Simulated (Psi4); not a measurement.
# CCSD(T)/def2-SVP (sweep point 4) run of H2 (hydrogen)

What is the vertical singlet–triplet gap of H2 (hydrogen) at CCSD(T)/def2-SVP (sweep point 4)? 

The results are computed with Psi4 1.11.

**Experimental background.**

H₂ is two protons held by a single σ bond made of one electron pair, and its light nuclei make zero-point motion and isotopic mass matter in almost every measured energy. Coulomb explosion imaging of a supersonic jet gives an equilibrium distance of 1.34 a.u., from a Morse fit to the measured potential [9]. This is unusually short against the accepted value of about 1.4 a.u. and is a poor test of a calculated bond length.

The strength of the bond has been measured very precisely in D₂. Laser spectroscopy of a supersonic beam gives an adiabatic ionization energy of 124745.39374 ± 0.00003 cm⁻¹ between rovibrational ground levels, and a thermochemical cycle then gives D₀ = 36748.36228 ± 0.00003 cm⁻¹ for the centroid of the N = 0 level [5]. The static well depth of D₂ is greater than D₀ by the zero-point energy, roughly 0.19 eV. The static adiabatic ionization energy lies above the measured one by roughly 0.09 eV, because the ion is more weakly bound and has less zero-point energy.

Rotation of H₂ appears in the Raman spectrum of para-enriched gas at about 3 bar and room temperature, with lines at 355 (J = 0→2), 586 (1→3), 812 (2→4) and 1032 cm⁻¹ (3→5) [6]. High in the ground-state well, the v = 11 levels of H₂ with J = 1, 3, 4 and 5 lie at 32937.7554 ± 0.0016, 33186.4791 ± 0.0016, 33380.1025 ± 0.0033 and 33615.5371 ± 0.0018 cm⁻¹ above v = 0, J = 0; they were extracted from two-photon EF–X transitions using known EF level energies [7]. They test the anharmonic part of the potential, not a harmonic frequency.

Electronic excitation weakens the bond. In VUV absorption of D₂, the B state has its v = 0 and v = 1 levels (J = 0) at 90633.47 and 91575.79 cm⁻¹ above the ground level, each ± 0.03 cm⁻¹ [4], a much smaller vibrational spacing than in the ground state. The C ¹Πᵤ⁻ level with v = 0, J = 1 lies at 99424.672 ± 0.006 cm⁻¹, an earlier laser value quoted in [4]. The Q(1) line of the D–X (0,0) band of D₂ is at 113162.66 ± 0.06 cm⁻¹ [8].

Electron energy loss shows broader envelopes. Fits averaged over beam energies of 14–25 keV put the main excitation peak at 12.67 ± 0.02 eV in H₂ and 12.80 ± 0.04 eV in D₂, for gas at about 30 K [2]. A fit with three excitation peaks at 18.6 keV, on gas with 96 % D₂, gives 11.793 ± 0.020, 12.730 ± 0.005 and 14.875 ± 0.011 eV [3]. The two D₂ values near 12.8 eV are not the same quantity: the first is the only excitation peak in its fit, the second is one of three.

The closed shell interacts only weakly with rare gases. At room temperature, the second virial coefficient of the deuteron shielding of dilute D₂, after subtraction of an estimated bulk susceptibility term, is −0.55 ± 0.20 in He, 0.27 ± 0.09 in Ne and −3.78 ± 0.62 ppm mL/mol in Ar [1]. The Ne value is a small difference of two large terms and is opposite in sign to the calculated −0.38 ppm mL/mol, so its sign is not secure.

Sources

[1] "Weak intermolecular interactions in gas-phase NMR" (2011, arXiv:1107.5261)
[2] "Electron scattering on hydrogen and deuterium molecules at 14-25 keV by the "Troitsk nu-mass" experiment" (2016, arXiv:1603.04243)
[3] "Precision measurement of the electron energy-loss function in tritium and deuterium gas for the KATRIN experiment" (2021, arXiv:2105.06930)
[4] "VUV Fourier-transform absorption study of the Lyman and Werner bands in D2" (2012, arXiv:1204.3024)
[5] "Improved Ionization and Dissociation Energies of the Deuterium Molecule" (2022, arXiv:2202.00532)
[6] "Reconversion of Parahydrogen Gas in Surfactant-Coated Glass NMR Tubes" (2023, doi:10.3390/molecules28052329)
[7] "Precision measurements and test of molecular theory in highly excited vibrational states of H2 (v = 11)" (2016, doi:10.1007/s00340-016-6570-1)
[8] "VUV Spectroscopic Study of the D^1\Pi State of Molecular Deuterium" (2013, arXiv:1301.0415)
[9] "Determination of the He-He, Ne-Ne, Ar-Ar, and H$_{2}$ interaction potential by wave function imaging" (2018, arXiv:1802.02787)

The runs below aren't set against these values.

## (1) The molecule

H2: 2 atoms, total charge 0, spin state singlet. SMILES: `[H][H]`. The coordinates come from a PBE0-D4/def2-TZVP relaxation.

Bond lengths: H1–H2 0.746 Å.

## (2) The energy at CCSD(T)/def2-SVP (sweep point 4)

The input, calc.py:

```python
import psi4

psi4.set_memory(1600000000)
psi4.set_num_threads(1)
psi4.core.set_output_file('psi4.out', False)

m = psi4.geometry("""
0 1
H      0.319300    -0.099200     0.165500
H     -0.319300     0.099200    -0.165500
units angstrom
symmetry c1
""")

psi4.set_options({
    'basis': 'def2-SVP',
    'reference': 'rhf',
    'puream': True,
    'scf_type': 'pk',
    'num_frozen_docc': 0,
})

result = psi4.energy("ccsd(t)")
print('E =', round(result, 9))
for k, v in sorted(psi4.core.scalar_variables().items()):
    print(f'{k:45s} {v:18.10f}')
```

Command:

```
$ python calc.py
```

psi4.out:

```text
[...]
  Running in c1 symmetry.
[...]
  Nuclear repulsion =    0.709214241018519
[...]
  Multiplicity = 1
[...]
  Nalpha       = 1
  Nbeta        = 1
[...]
    Number of basis functions: 10
[...]
   @RHF iter   1:    -1.12630735380650   -2.75939e-01   4.82041e-03 ADIIS/DIIS
[...]
   @RHF iter   5:    -1.12892812660108   -4.90987e-11   1.41944e-09 DIIS
[...]
    Orbital Energies [Eh]
    ---------------------
    Doubly Occupied:
       1A     -0.590592
    Virtual:
       2A      0.196262     3A      0.480547     4A      0.957240
       5A      1.420404     6A      1.420404     7A      2.091421
       8A      2.217931     9A      2.217931    10A      3.759423
    Final Occupation by Irrep:
              A
    DOCC [     1 ]
    NA   [     1 ]
[...]
  @RHF Final Energy:    -1.12892812660108
   => Energetics <=
    Nuclear Repulsion Energy =              0.7092142410185193
    One-Electron Energy =                  -2.4951010332590147
    Two-Electron Energy =                   0.6569586656394140
    Total Energy =                         -1.1289281266010815
[...]
 Multipole Moments:
 ------------------------------------------------------------------------------------
     Multipole            Electronic (a.u.)      Nuclear  (a.u.)        Total (a.u.)
 ------------------------------------------------------------------------------------
 L = 1.  Multiply by 2.5417464519 to convert [e a0] to [Debye]
 Dipole X            :          0.0000000            0.0000000            0.0000000
 Dipole Y            :         -0.0000000            0.0000000           -0.0000000
 Dipole Z            :          0.0000000            0.0000000            0.0000000
 Magnitude           :                                                    0.0000000
[...]
      * MP2 total energy                      =   -1.155246097637011
[...]
      * CCSD total energy                     =   -1.163449912134794
[...]
      * CCSD(T) total energy                  =   -1.163449912134794
```

On the terminal:

```text
E = -1.163449912
(T) CORRECTION ENERGY                               0.0000000000
CC D1 DIAGNOSTIC                                    0.0077638183
CC D2 DIAGNOSTIC                                    0.1299626028
CC NEW D1 DIAGNOSTIC                                0.0077638183
CC T1 DIAGNOSTIC                                    0.0054898485
CCSD CORRELATION ENERGY                            -0.0345217855
CCSD DOUBLES ENERGY                                -0.0345217855
CCSD ITERATIONS                                     8.0000000000
CCSD OPPOSITE-SPIN CORRELATION ENERGY              -0.0345217855
CCSD SAME-SPIN CORRELATION ENERGY                   0.0000000000
CCSD SINGLES ENERGY                                 0.0000000000
CCSD TOTAL ENERGY                                  -1.1634499121
CCSD(T) CORRELATION ENERGY                         -0.0345217855
CCSD(T) TOTAL ENERGY                               -1.1634499121
CURRENT CORRELATION ENERGY                         -0.0345217855
CURRENT ENERGY                                     -1.1634499121
CURRENT REFERENCE ENERGY                           -1.1289281266
DD SOLVATION ENERGY                                 0.0000000000
HF KINETIC ENERGY                                   1.0923766509
HF POTENTIAL ENERGY                                -2.2213047775
HF TOTAL ENERGY                                    -1.1289281266
HF VIRIAL RATIO                                     2.0334605062
MP2 CORRELATION ENERGY                             -0.0263179710
MP2 DOUBLES ENERGY                                 -0.0263179710
MP2 OPPOSITE-SPIN CORRELATION ENERGY               -0.0263179710
MP2 SAME-SPIN CORRELATION ENERGY                    0.0000000000
MP2 SINGLES ENERGY                                 -0.0000000000
MP2 TOTAL ENERGY                                   -1.1552460976
NUCLEAR REPULSION ENERGY                            0.7092142410
ONE-ELECTRON ENERGY                                -2.4951010333
PCM POLARIZATION ENERGY                             0.0000000000
PE ENERGY                                           0.0000000000
SCF ITERATION ENERGY                               -1.1289281266
SCF ITERATIONS                                      5.0000000000
SCF TOTAL ENERGY                                   -1.1289281266
TWO-ELECTRON ENERGY                                 0.6569586656
```

It took 1.3 s on 1 thread of Intel Xeon 6975P-C (Granite Rapids), shared host; peak memory 0.18 GiB.

## (3) The triplet at the same level

The input, calc.py:

```python
import psi4

psi4.set_memory('1600 MB')
psi4.set_num_threads(1)
psi4.set_output_file('psi4.out', False)

molecule = psi4.geometry("""
0 3
H      0.319300    -0.099200     0.165500
H     -0.319300     0.099200    -0.165500
symmetry c1
""")

psi4.set_options({
    'basis': 'def2-SVP',
    'reference': 'uhf',
    'puream': True,
    'scf_type': 'pk',
    'num_frozen_docc': 0,
    'maxiter': 150,
})

E, wfn = psi4.energy("ccsd(t)", return_wfn=True)
print('E =', round(E, 9))
```

Command:

```
$ python calc.py
```

psi4.out:

```text
[...]
  Running in c1 symmetry.
[...]
  Nuclear repulsion =    0.709214241018519
[...]
  Multiplicity = 3
[...]
  Nalpha       = 2
  Nbeta        = 0
[...]
    Number of basis functions: 10
[...]
   @UHF iter   1:    -0.73957486493987    1.10794e-01   1.57794e-02 ADIIS/DIIS
[...]
   @UHF iter   7:    -0.77007150897616   -2.64555e-12   6.77595e-10 DIIS
[...]
   @S^2 Observed:                2.000000000E+00
[...]
    Orbital Energies [Eh]
    ---------------------
    Alpha Occupied:
       1A     -0.889608     2A     -0.208948
    Alpha Virtual:
       3A      0.356244     4A      0.729663     5A      1.211047
       6A      1.211047     7A      1.874266     8A      2.031849
       9A      2.031849    10A      3.569510
    Beta Occupied:
    Beta Virtual:
[...]
  @UHF Final Energy:    -0.77007150897616
   => Energetics <=
    Nuclear Repulsion Energy =              0.7092142410185193
    One-Electron Energy =                  -1.8600159086846240
    Two-Electron Energy =                   0.3807301586899489
    Total Energy =                         -0.7700715089761557
  UHF NO Occupations:
  HONO-1 :    1  A 1.0000000
  HONO-0 :    2  A 1.0000000
[...]
 Multipole Moments:
 ------------------------------------------------------------------------------------
     Multipole            Electronic (a.u.)      Nuclear  (a.u.)        Total (a.u.)
 ------------------------------------------------------------------------------------
 L = 1.  Multiply by 2.5417464519 to convert [e a0] to [Debye]
 Dipole X            :         -0.0000000            0.0000000           -0.0000000
 Dipole Y            :         -0.0000000            0.0000000           -0.0000000
 Dipole Z            :         -0.0000000            0.0000000           -0.0000000
 Magnitude           :                                                    0.0000000
[...]
      * MP2 total energy                      =   -0.773061622486958
[...]
      * CCSD total energy                     =   -0.774154744727514
[...]
      * CCSD(T) total energy                     =   -0.774154744727514
```

Standard output:

```text
E = -0.774154745
```

It took 1.4 s on 1 thread of Intel Xeon 6975P-C (Granite Rapids), shared host; peak memory 0.17 GiB.

## (4) What came out

Level: CCSD(T)/def2-SVP (sweep point 4).

| quantity | value |
| --- | --- |
| singlet: total energy | -1.16345 Eh |
| singlet: HOMO energy (Hartree–Fock orbitals) | -16.07 eV |
| singlet: LUMO energy (Hartree–Fock orbitals) | 5.34 eV |
| singlet: HOMO–LUMO gap (Hartree–Fock orbitals) | 21.41 eV |
| singlet: correlation energy | -34.5 mEh |
| singlet: (T) correction | 0.00 mEh |
| singlet: T1 diagnostic | 0.005 |
| triplet: total energy | -0.77415 Eh |
| triplet: HOMO energy (Hartree–Fock orbitals) (highest over α and β) | -5.69 eV |
| triplet: correlation energy | -4.1 mEh |
| triplet: ⟨S²⟩ of the reference determinant | 2.000 |
| triplet: T1 diagnostic | 0.001 |
| vertical energy of the triplet above the singlet | 10.593 eV |

**Reading.** At this shape the triplet lies 10.59 eV (1022 kJ/mol) above the singlet. The triples (singlet) make up 0.0 % of the correlation energy.
